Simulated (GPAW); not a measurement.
A run of GPAW 26.7.0 is set up as follows.

Contents of run.py:

```python
from ase import Atoms
from ase.eos import EquationOfState
from ase.io import Trajectory
from ase.units import GPa
from gpaw import GPAW, PW

atoms = Atoms(['Fe', 'Fe', 'Fe', 'Al', 'B'],
              cell=[[3.822322, 0.0, 0.0],
                    [0.0, 3.822322, 0.0],
                    [0.0, 0.0, 3.822322]],
              scaled_positions=[[0.0, 0.0, 0.5],
                                [0.0, 0.5, 0.0],
                                [0.5, 0.0, 0.0],
                                [0.5, 0.5, 0.5],
                                [0.0, 0.0, 0.0]],
              pbc=True)
atoms.set_initial_magnetic_moments([3.0, 3.0, 3.0, 0.0, 0.0])

traj = Trajectory('eos.traj', 'w')
volumes, energies = [], []
for x in [0.94, 0.96, 0.98, 1.0, 1.02, 1.04, 1.06]:
    a = atoms.copy()
    a.set_cell(atoms.cell * x**(1 / 3), scale_atoms=True)
    calc = GPAW(mode=PW(800),
                xc='MGGA_X_R2SCAN+MGGA_C_R2SCAN',
                kpts={'size': (6, 6, 6), 'gamma': True},
                occupations={'name': 'fermi-dirac', 'width': 0.05},
                nbands=33,
                convergence={'density': 1e-05, 'energy': 1e-05},
                maxiter=150,
                txt=f'eos-{x:.2f}.txt')
    a.calc = calc
    energies.append(a.get_potential_energy(force_consistent=True))
    volumes.append(a.get_volume())
    p = -a.get_stress()[:3].mean() / GPa
    calc.write(f'eos-{x:.2f}.gpw')
    traj.write(a)
    print(f'{x:.2f} {volumes[-1]:10.4f} A^3 {energies[-1]:14.6f} eV {p:9.3f} GPa', flush=True)

v0, e0, B = EquationOfState(volumes, energies, eos='birchmurnaghan').fit()
print(f'V0 = {v0:.4f} A^3, E0 = {e0:.6f} eV, B0 = {B / GPa:.2f} GPa')
```

Potentials or basis: GPAW PAW data sets (gpaw-data 1.2.1), pw.

Run with:

```console
$ OMP_NUM_THREADS=1 python run.py
```

(1) Predict the equilibrium volume.

(2) Estimate the bulk modulus.

## Answers

(1) 11.56 Å³/atom (rough: see the caveat).

(2) 122 GPa (rough).

Caveat: the fit is doubtful: noisy points or a state that changes with volume; the PAW data sets were made with another functional, which shifts forces and pressure a little.

The r2SCAN equation of state behind this (5 atoms in its input) took 26 min of wall time on one thread of Arm Neoverse V2. The host was shared, so the time is rough.
